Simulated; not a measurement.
# SiSb: from a guess to a relaxed structure, part 2 of 2

The task: take a trial cell of SiSb to zero force and stress.

DFT PBE, scalar-relativistic, plane waves, PAW.

## 4. Final relaxation

The end of the coarse run is made exact in the group found at a tolerance of 0.06 Å and reduced to its primitive cell.

File input.yaml:

```yaml
crystal:
  lattice:
    - [4.0603488514, 0.0, 0.0]
    - [-2.0301744257, 3.5163652535, 0.0]
    - [0.0, 0.0, 8.3169365676]
  atoms:
    - { symbol: Si, position: [0.6666666667, 0.3333333333, 0.5117114129] }
    - { symbol: Si, position: [0.3333333333, 0.6666666667, 0.0117114129] }
    - { symbol: Sb, position: [0.6666666667, 0.3333333333, 0.8632885871] }
    - { symbol: Sb, position: [0.3333333333, 0.6666666667, 0.3632885871] }
basis:
  ecutwfc: 420
kpoints:
  mp_grid: { grid: [12, 12, 6] }
hamiltonian:
  xc: pbe
scf:
  occupations: { method: gaussian, width: 0.1 }
output:
  forces: true
  stress: true
  eigenvalues: true
  write_density: true
  write_potential: true
  elf: true
  volumetric_format: npy
relax:
  adjacent_minimum: "off"
  f_tol: 0.01
  max_steps: 80
  cell: { stress_tol: 0.05 }
```

Run with:

```sh
dft run input.yaml --threads 1 --pin off --max-ram 2560MiB --backend cpu --events-out ev --progress --plain --runs-dir out
```

The log of the run, cut to the lines that bear on the results:

```text
Warning: RAYON_NUM_THREADS=1 ignored (pool sized by the plan → 1); use --threads N
[...]
Pseudopotentials: kind: paw
Pseudopotential: Si, paw, valence charge 4, recommended cutoff 420 eV (normal), Si.paw
Pseudopotential: Sb, paw, valence charge 15, recommended cutoff 420 eV (normal), Sb.paw
Functional definition: PBE
[...]
Crystal: 4 atoms, lattice volume = 118.746 Å³
Basis set: ecut = 420 eV, 2331 PW (Γ), exchange–correlation on 60×60×120 points (8 copies of the dense FFT grid, shifted against one another)
Bands: 23, of which v1, the nominal top of the filled ones, is band 19 counted from 1 (18 counted from 0)
Symmetry: 12 space group operations
Space group: P63mc (ITA 186), of the structure as read, at distance tolerance 4.9e-5 Å
k-points: 76 of 864 (time reversal used)
[...]
--- Stress (GPa, compression-positive) ---
        0.025646      -0.000000       0.000000
        0.000000       0.025646      -0.000000
        0.000000      -0.000000      -0.017871
  P = ⅓ Tr σ = 0.0111 GPa (0.111 kbar)
--- Band table (eV; the first three rows and the last of 76) ---
[... band rows left out ...]
[...]
--- Relaxed structure (3 steps of the walk, 3 accepted, 1 SCFs on fresh bases) ---
  F+E_penalty+E_count = -14239.16109893 eV   max|allowed force component| = 4.031e-3 eV/Å   (the final SCF, on the basis selected at the relaxed cell)
  cell:  # Å, volume = 118.5213 Å³
    - [4.051516805777893, 0.0, 0.0]
    - [-2.0257584028889464, 3.5087164776632394, -1.377825526348726e-34]
    - [0.0, -2.7157037351737795e-34, 8.337397299311828]
  atoms:
    - { symbol: Si, position: [0.6666666666666667, 0.33333333333333337, 0.5114191582707407] }
    - { symbol: Si, position: [0.33333333333333337, 0.6666666666666667, 0.01141915827074076] }
    - { symbol: Sb, position: [0.6666666666666667, 0.33333333333333337, 0.8635808417292593] }
    - { symbol: Sb, position: [0.33333333333333337, 0.6666666666666667, 0.3635808417292593] }
```

Run time: 63 s. Hardware: 1 thread of Intel Xeon at 2.80GHz (Skylake/Cascade Lake), shared host; peak memory 0.55 GiB.

Step by step:

| step | energy from step 1 (eV/cell) | largest force component (eV/Å) | pressure (GPa) | volume (Å³) |
| --- | --- | --- | --- | --- |
| 1 | 0.0000 | 0.0459 | -0.13 | 118.75 |
| 2 | -0.0004 | 0.0416 | 0.05 | 118.62 |
| 3 | -0.0006 | 0.0040 | 0.01 | 118.52 |
| 4 | -0.0006 | 0.0040 | 0.01 | 118.52 |

Step 1 is the start. Step 4 repeats the geometry before it on a plane-wave basis chosen anew for that cell, so its energy need not be comparable with the rows above.

|  | before | after | change |
| --- | --- | --- | --- |
| a (Å) | 4.060 | 4.052 | -0.2 % |
| b (Å) | 4.060 | 4.052 | -0.2 % |
| c (Å) | 8.317 | 8.337 | +0.2 % |
| volume (Å³/atom) | 29.69 | 29.63 | -0.2 % |
| shortest distance (Å) | 2.649 | 2.644 | -0.2 % |
| space group (0.01 Å) | P6_3mc | P6_3mc | same |

Forces and stress were held to the start's 12 operations: a distortion of lower symmetry was not tested.

Density in a lattice plane of the grid's cell (edges 4.05 and 8.34 Å, at 0.333 of the third edge), which holds Si and Sb.

Ten even steps from ' ' (0.02 e/Å³) to '@' (20.62 e/Å³):
```
                        
              --**--    
            ..++@@++..  
              ..::..    
                        
                        
                        
                        
                        
                        
                        
                        
                        
                        
                        
                        
                        
                        
                        
                        
```
Columns run along the first of these edges and rows up along the second, over one cell in 12 and 20 even steps from the bottom left corner. Atoms in the plane (fractional): Si at (0.67, 0.51), Sb at (0.67, 0.86).

ELF in the same plane.

Values, 12 rows by 6 columns:
```
0.60 0.39 0.60 0.29 0.04 0.29
0.53 0.17 0.53 0.25 0.00 0.26
0.35 0.06 0.35 0.47 0.39 0.47
0.14 0.03 0.14 0.51 0.69 0.50
0.46 0.10 0.46 0.79 0.76 0.79
0.63 0.30 0.63 0.67 0.60 0.67
0.60 0.42 0.60 0.69 0.39 0.69
0.53 0.46 0.53 0.35 0.22 0.35
0.35 0.47 0.35 0.11 0.05 0.11
0.14 0.22 0.14 0.04 0.02 0.04
0.46 0.57 0.46 0.21 0.14 0.21
0.63 0.59 0.63 0.45 0.30 0.45
```
Columns run along the first of these edges and rows up along the second, over one cell in 6 and 12 even steps from the bottom left corner. Atoms in the plane (fractional): Si at (0.67, 0.51), Sb at (0.67, 0.86).

Both are smooth fields of the valence electrons: close to the nuclei they are not physical.

Outside the cores ELF peaks at 0.89 in the shell around Si, 0.9 Å from Si; 0.88 on the Si–Sb line, 1.0 Å from Si.

## 5. Outcome

This closing draws on all 2 parts. Changes of volume or cell count from the first structure of part 1.

| quantity | value |
| --- | --- |
| symmetry at the end (tolerance 0.05 Å) | space group P6_3mc (No. 186) |
| conventional cell | a = 4.052 Å, b = 4.052 Å, c = 8.337 Å, α = 90.00°, β = 90.00°, γ = 120.00° |
| volume | 29.63 Å³/atom |
| energy over the elements | +0.36 eV/atom |
| gap on the mesh | none (metal) |

What this shows: The space group P6_3mc (No. 186) is kept, and the volume per atom grows by 26.5 % from the first guess. With a positive formation energy it can't be a ground state. No finished test with a distortion of lower symmetry is shown, so the end may be a saddle point. Spin-orbit coupling is left out for Sb.
